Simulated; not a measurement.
# SrGe3Ir (P1) in the unnamed code: convergence with wavefunction cutoff

Aim: find how far wavefunction cutoff must go before the results for SrGe3Ir settle, at LDA. This setting moves, with any that are tied to it; all else stays.

Everything below comes from runs of the unnamed code. Logs are shortened: lines on timing, memory, paths and dates and some standing lists are left out, and cuts for length are marked.

### Step 1. The cell of the first run

The typed cell holds 5 atoms: a = 5.965 Å, b = 5.965 Å, c = 5.965 Å, α = 135.89°, β = 135.89°, γ = 64.15°.

The cell comes from a database or a generator and needn't be the stable form of this composition.

The cell isn't the ideal one: atoms moved at random, drawn with an rms of 0.05 Å.

### Step 2. With wavefunction cutoff 400 eV

Contents of input.yaml:

```yaml
crystal:
  lattice:
    - [-2.23972671, 2.23972671, 5.05415225]
    - [2.23972671, -2.23972671, 5.05415225]
    - [2.23972671, 2.23972671, -5.05415225]
  atoms:
    - { symbol: Ir, position: [0.64603, 0.650385, 0.00225] }
    - { symbol: Sr, position: [0.996183, 0.996225, -0.005408] }
    - { symbol: Ge, position: [0.410236, 0.413, -0.001159] }
    - { symbol: Ge, position: [0.755328, 0.241493, 0.496962] }
    - { symbol: Ge, position: [0.254986, 0.747387, 0.498711] }
hamiltonian:
  xc: lda
  pseudopotentials: { kind: paw, source: jth, xc_functional: pbe }
kpoints:
  mp_grid: { grid: [5, 5, 6] }
scf:
  occupations: { method: methfessel_paxton, width: 0.05 }
output:
  forces: true
  stress: true
  eigenvalues: true
basis:
  ecutwfc: "400 eV"
```

Potentials or basis: JTH PAW.

Launch:

```console
$ dft run input.yaml --threads 2 --pin off --max-ram 5632MiB --backend cpu --events-out ev --progress --plain --runs-dir out
```

It took 7.6 s on 2 threads of AMD EPYC 9R45 (Zen 5), shared host; peak memory 0.48 GiB.

What came out:

```yaml
Free_energy: -26975.9178 eV
Pressure: -3.5 GPa
Largest_force: 0.604 eV/Å
Band_gap_on_the_k_mesh: none (metal or under the smearing width)
```

### Step 3. With wavefunction cutoff 500 eV

Edit input.yaml of step 2 so:

```diff
@@ -23,2 +23,2 @@
 basis:
-  ecutwfc: "400 eV"
+  ecutwfc: "500 eV"
```

Potentials or basis: JTH PAW.

Launch:

```console
$ dft run input.yaml --threads 2 --pin off --max-ram 5632MiB --backend cpu --events-out ev --progress --plain --runs-dir out
```

Run time: 8 s. Hardware: 2 threads of AMD EPYC 9R45 (Zen 5), shared host; peak memory 0.56 GiB.

What came out:

| Quantity | Value |
| --- | --- |
| Free energy | -26976.0136 eV |
| Pressure | -3.6 GPa |
| Largest force | 0.602 eV/Å |
| Band gap on the k mesh | none (metal or under the smearing width) |

### Step 4. With wavefunction cutoff 600 eV

Edit input.yaml of step 3 so:

```diff
@@ -23,2 +23,2 @@
 basis:
-  ecutwfc: "500 eV"
+  ecutwfc: "600 eV"
```

Launch:

```console
$ dft run input.yaml --threads 2 --pin off --max-ram 5632MiB --backend cpu --events-out ev --progress --plain --runs-dir out
```

Run time: 10 s. Hardware: 2 threads of AMD EPYC 9R45 (Zen 5), shared host; peak memory 0.65 GiB.

Results:

| Item | Value |
| --- | --- |
| Free energy | -26976.1130 eV |
| Pressure | -3.6 GPa |
| Largest force | 0.601 eV/Å |
| Band gap on the k mesh | none (metal or under the smearing width) |

### Step 5. With wavefunction cutoff 700 eV

Edit input.yaml of step 4 so:

```diff
@@ -23,2 +23,2 @@
 basis:
-  ecutwfc: "600 eV"
+  ecutwfc: "700 eV"
```

Launch:

```console
$ dft run input.yaml --threads 2 --pin off --max-ram 5632MiB --backend cpu --events-out ev --progress --plain --runs-dir out
```

Run time: 16 s. Hardware: 2 threads of AMD EPYC 9R45 (Zen 5), shared host; peak memory 0.76 GiB.

Results:

```yaml
Free_energy: -26976.1488 eV
Pressure: -3.6 GPa
Largest_force: 0.600 eV/Å
Band_gap_on_the_k_mesh: none (metal or under the smearing width)
```

### Step 6. With wavefunction cutoff 850 eV

Edit input.yaml of step 5 so:

```diff
@@ -23,2 +23,2 @@
 basis:
-  ecutwfc: "700 eV"
+  ecutwfc: "850 eV"
```

Potentials or basis: JTH PAW.

Launch:

```console
$ dft run input.yaml --threads 2 --pin off --max-ram 5632MiB --backend cpu --events-out ev --progress --plain --runs-dir out
```

It took 16 s on 2 threads of AMD EPYC 9R45 (Zen 5), shared host; peak memory 0.9 GiB.

Results (log left out):

```yaml
Free_energy: -26976.1528 eV
Pressure: -3.6 GPa
Largest_force: 0.600 eV/Å
Band_gap_on_the_k_mesh: none (metal or under the smearing width)
```

### Step 7. With wavefunction cutoff 1000 eV

Edit input.yaml of step 6 so:

```diff
@@ -23,2 +23,2 @@
 basis:
-  ecutwfc: "850 eV"
+  ecutwfc: "1000 eV"
```

Launch:

```console
$ dft run input.yaml --threads 2 --pin off --max-ram 5632MiB --backend cpu --events-out ev --progress --plain --runs-dir out
```

Run time: 29 s. Hardware: 2 threads of AMD EPYC 9R45 (Zen 5), shared host; peak memory 1.1 GiB.

It converged, with:

```
Free energy            : -26976.1604 eV
Pressure               : -3.6 GPa
Largest force          : 0.600 eV/Å
Band gap on the k mesh : none (metal or under the smearing width)
```

### Step 8. With wavefunction cutoff 1200 eV

Edit input.yaml of step 7 so:

```diff
@@ -23,2 +23,2 @@
 basis:
-  ecutwfc: "1000 eV"
+  ecutwfc: "1200 eV"
```

Launch:

```console
$ dft run input.yaml --threads 2 --pin off --max-ram 5632MiB --backend cpu --events-out ev --progress --plain --runs-dir out
```

It took 30 s on 2 threads of AMD EPYC 9R45 (Zen 5), shared host; peak memory 1.3 GiB.

The run converged. Its results:

```
Free energy            : -26976.1620 eV
Pressure               : -3.6 GPa
Largest force          : 0.600 eV/Å
Band gap on the k mesh : none (metal or under the smearing width)
```

### Step 9. With wavefunction cutoff 1400 eV

Edit input.yaml of step 8 so:

```diff
@@ -23,2 +23,2 @@
 basis:
-  ecutwfc: "1200 eV"
+  ecutwfc: "1400 eV"
```

Potentials or basis: JTH PAW.

Launch:

```console
$ dft run input.yaml --threads 2 --pin off --max-ram 5632MiB --backend cpu --events-out ev --progress --plain --runs-dir out
```

It took 40 s on 2 threads of AMD EPYC 9R45 (Zen 5), shared host; peak memory 1.6 GiB.

It converged, with:

* Free energy: -26976.1633 eV
* Pressure: -3.6 GPa
* Largest force: 0.600 eV/Å
* Band gap on the k mesh: none (metal or under the smearing width)

### Step 10. With wavefunction cutoff 1700 eV

Edit input.yaml of step 9 so:

```diff
@@ -23,2 +23,2 @@
 basis:
-  ecutwfc: "1400 eV"
+  ecutwfc: "1700 eV"
```

Potentials or basis: JTH PAW.

Launch:

```console
$ dft run input.yaml --threads 2 --pin off --max-ram 5632MiB --backend cpu --events-out ev --progress --plain --runs-dir out
```

What it wrote:

```text
Warning: the checks of this Ir dataset prove no rule for summing its radial tables, as where they were carried onto another mesh than they were made on, and Gregory's rule is taken, under which a leading mesh point left out moves its sums only by what lay on the interval it spanned. That does not make them correct, and they differ from Quantum ESPRESSO's on this file; a re-export a fraction of a mesh step off can move them. hamiltonian.pseudopotentials.radial_quadrature: simpson_from_first_knot sums it by `pw.x`'s rule; on a PAW file no value gives `pw.x`'s numbers. What more to know: hamiltonian.pseudopotentials.radial_quadrature, in the input reference
Warning: the checks of this Sr dataset prove no rule for summing its radial tables, as where they were carried onto another mesh than they were made on, and Gregory's rule is taken, under which a leading mesh point left out moves its sums only by what lay on the interval it spanned. That does not make them correct, and they differ from Quantum ESPRESSO's on this file; a re-export a fraction of a mesh step off can move them. hamiltonian.pseudopotentials.radial_quadrature: simpson_from_first_knot sums it by `pw.x`'s rule; on a PAW file no value gives `pw.x`'s numbers. What more to know: hamiltonian.pseudopotentials.radial_quadrature, in the input reference
Warning: the checks of this Ge dataset prove no rule for summing its radial tables, as where they were carried onto another mesh than they were made on, and Gregory's rule is taken, under which a leading mesh point left out moves its sums only by what lay on the interval it spanned. That does not make them correct, and they differ from Quantum ESPRESSO's on this file; a re-export a fraction of a mesh step off can move them. hamiltonian.pseudopotentials.radial_quadrature: simpson_from_first_knot sums it by `pw.x`'s rule; on a PAW file no value gives `pw.x`'s numbers. What more to know: hamiltonian.pseudopotentials.radial_quadrature, in the input reference
Warning: RAYON_NUM_THREADS=2 ignored (pool sized by the plan → 2); use --threads N
Engine: dft, x86_64-unknown-linux-gnu
Pseudopotentials: kind: paw
Pseudopotential: Ir, paw, valence charge 15, recommended cutoff 720 eV (normal), Ir.paw
Pseudopotential: Sr, paw, valence charge 10, recommended cutoff 690 eV (normal), Sr.paw
Pseudopotential: Ge, paw, valence charge 14, recommended cutoff 1080 eV (normal), Ge.paw
Functional definition: SPW92
  exchange = slater_x
  correlation = pw_c
Crystal: 5 atoms, lattice volume = 101.414 Å³
Basis set: ecut = 1700 eV, 16117 PW (Γ)
Bands: 41, of which v1, the nominal top of the filled ones, is band 34 counted from 1 (33 counted from 0)
Symmetry: 1 space group operations
Space group: P1 (ITA 1), of the structure as read, at distance tolerance 4.7e-5 Å
k-points: 76 of 150 (time reversal used)
Non-local potential: Ir, projectors of the file, l = 0: 2, l = 1: 2, l = 2: 2
Non-local potential: Sr, projectors of the file, l = 0: 2, l = 1: 2, l = 2: 2
Non-local potential: Ge, projectors of the file, l = 0: 2, l = 1: 2, l = 2: 2
PAW form: soft (Blöchl's): semilocal exchange-correlation on the pseudo side does not see the compensation charge
PAW frozen core: Sr, regenerated for the run's functional, and the local potential with it (the file was generated under x = pbe(κ = 0.804, μ = 0.2195149727645171), c = pbe(β = 0.06672455060314922))
PAW frozen core: Ge, regenerated for the run's functional, and the local potential with it (the file was generated under x = pbe(κ = 0.804, μ = 0.2195149727645171), c = pbe(β = 0.06672455060314922))
PAW one-centre angular grid: Ir, 590 points (default); XC on 64 Gauss nodes
PAW one-centre angular grid: Sr, 590 points (default); XC on 64 Gauss nodes
PAW one-centre angular grid: Ge, 590 points (default); XC on 64 Gauss nodes
Initial density: superposition of atomic densities (chi_scale 0.1, normalization cell, long waves kept (reshape's long-wave potential 0.00 eV rms))
Initial wavefunctions: pseudopotential atomic-orbital guess
Functional: x = slater, c = lda
SCF iter   1: F=—  HF=-26979.025757 eV  |F-HF|=—  |Δ(HF+E_count)|=         —  Δρ=9.75e-2  dr2=1.79e1  ethr=3.10e-3  ⟨swp⟩=8.4  Hψ=17961  notcnv=0
[... 16 lines left out ...]
Harris-Foulkes:  -26976.163752 eV  (|F-HF|=2.81e-8)
Internal energy: -26976.163652 eV  (E = F + TS)
E sigma→0 (E₀):  -26976.163727 eV
Entropy (-TS):   -0.000100 eV (-0.020 meV/atom)
Fermi energy:    13.295417 eV
Step filling:    the computed levels leave a gap of 0.0250 eV = 0.5 smearing widths at the electron count; against every level under it full and every level over it empty, smearing changes F+E_penalty+E_count by +0.149 meV and its σ→0 estimate by +0.174 meV
--- Per-component energies (eV) ---
  E_band       = -407.729353
  E_kinetic    = 1056.113786
  E_local      = -7143.132515  (includes V_loc(G=0)·N_el)
  E_nonlocal   = -147.382037
  E_hartree    = 2250.773688
  E_xc         = -472.909815
  E_vxc        = -546.162006  (∫ρ·V_xc dr)
  E_paw        = -15945.969926  (= ΣΔE_a)
  E_vpaw       = 1871.288759  (= ΣTr[D̂ρ^β])
  E_aug_tail   = 0.000449  (compensation charges beyond the density's cutoff)
  E_ewald      = -6579.683263
  E_core_change = 6.025981  (= ΣΔE_core)
  E_smearing   = -0.000100  (= −TS)
  E_closure    = -0.000000  (closes the sum)
  Σ components = -26976.163752   (vs F -26976.163752, Δ=0.00e0)
--- Forces (eV/Å), atoms counted from 1 ---
  atom   1  Ir    -0.50327572     0.12532206     0.30206591
  atom   2  Sr     0.03806279     0.02902320    -0.11117187
  atom   3  Ge    -0.02708690     0.05283738    -0.25009804
  atom   4  Ge     0.51391179    -0.06344507     0.09317432
  atom   5  Ge    -0.02160660    -0.14373788    -0.03408549
  max |Σ_I F_I| component: 1.15e-4 eV/Å
--- Stress (GPa, compression-positive) ---
       -3.681802       0.014372       0.496365
        0.014372      -3.740913      -0.237500
        0.496365      -0.237500      -3.398236
  P = ⅓ Tr σ = -3.6070 GPa (-36.070 kbar)
--- Band table (eV; the first three rows and the last of 76) ---
  k-point 0: bands = ["-35.5216", "-35.4873", "-35.4782", "-21.5697", "-11.2902", "-11.2753", "-11.2597", "-11.2561", "-11.2552", "-11.1913", "-11.1781", "-11.1754", "-11.1722", "-11.1465", "-11.1432", "-11.1222", "-11.1119", "-11.1085", "-11.1052", "-3.7372", "-3.6359", "-3.6329", "1.4745", "6.0098", "6.0631", "8.7817", "8.7893", "9.5166", "10.8737", "10.8781", "10.9467", "12.3243", "12.3382", "13.7589", "13.7936", "14.8510", "15.4107", "17.7562", "17.7858", "17.8490", "17.9770"]
  k-point 1: bands = ["-35.5216", "-35.4875", "-35.4784", "-21.5680", "-11.2882", "-11.2638", "-11.2623", "-11.2592", "-11.2516", "-11.1887", "-11.1829", "-11.1815", "-11.1678", "-11.1471", "-11.1436", "-11.1245", "-11.1164", "-11.1094", "-11.1067", "-3.7303", "-3.6708", "-3.6562", "1.9004", "5.5262", "5.9985", "8.3227", "8.9793", "9.9587", "10.4058", "10.8456", "11.4402", "12.2310", "12.4705", "12.6697", "13.3235", "15.7030", "16.1072", "16.6256", "17.8098", "17.8755", "18.3843"]
  k-point 2: bands = ["-35.5216", "-35.4880", "-35.4789", "-21.5647", "-11.2831", "-11.2732", "-11.2628", "-11.2452", "-11.2388", "-11.2132", "-11.1949", "-11.1613", "-11.1567", "-11.1479", "-11.1440", "-11.1296", "-11.1257", "-11.1143", "-11.1079", "-3.7254", "-3.7138", "-3.7008", "3.0102", "4.8204", "5.5940", "7.9080", "9.3056", "9.4690", "10.1224", "10.6997", "11.3142", "11.5913", "11.8059", "12.4059", "15.5621", "15.5906", "16.5655", "17.8386", "17.9704", "18.3949", "18.4781"]
  k-point 75: bands = ["-35.5216", "-35.4879", "-35.4787", "-21.5654", "-11.2831", "-11.2718", "-11.2623", "-11.2468", "-11.2416", "-11.2104", "-11.1919", "-11.1675", "-11.1561", "-11.1497", "-11.1415", "-11.1286", "-11.1252", "-11.1140", "-11.1070", "-3.7341", "-3.7195", "-3.6750", "2.8344", "4.6716", "5.8243", "8.2141", "9.2671", "9.5044", "10.0514", "10.7644", "11.2050", "11.6762", "12.0418", "12.7629", "14.8013", "15.5762", "16.7129", "17.3057", "17.5640", "18.0458", "18.4058"]
```

It took 49 s on 2 threads of AMD EPYC 9R45 (Zen 5), shared host; peak memory 2 GiB.

What came out:

* Free energy: -26976.1638 eV
* Pressure: -3.6 GPa
* Largest force: 0.600 eV/Å
* Band gap on the k mesh: none (metal or under the smearing width)

### Step 11. Summary

```
wavefunction cutoff  energy less the tightest run, at zero smearing (meV/atom)  pressure (GPa)  largest force (eV/Å)  SCF cycles  CPU time (s)  peak memory (GiB)
             400 eV                                                      49.20           -3.45                 0.604           8            15               0.48
             500 eV                                                      30.03           -3.58                 0.602          10            16               0.56
             600 eV                                                      10.14           -3.61                 0.601          10            20               0.65
             700 eV                                                       3.00           -3.60                 0.600          10            32               0.76
             850 eV                                                       2.18           -3.61                 0.600          10            33                0.9
            1000 eV                                                       0.67           -3.61                 0.600          10            57                1.1
            1200 eV                                                       0.35           -3.61                 0.600          10            60                1.3
            1400 eV                                                       0.09           -3.61                 0.600          10            80                1.6
            1700 eV                                                       0.00           -3.61                 0.600          10            97                  2
```

Against the tightest run, the energy stays within 1 meV/atom from 1000 eV on; the pressure stays within 0.1 GPa from 500 eV on; the largest force stays within 0.005 eV/Å from 400 eV on. The tightest run that finished is the yardstick and may itself not be fully converged.
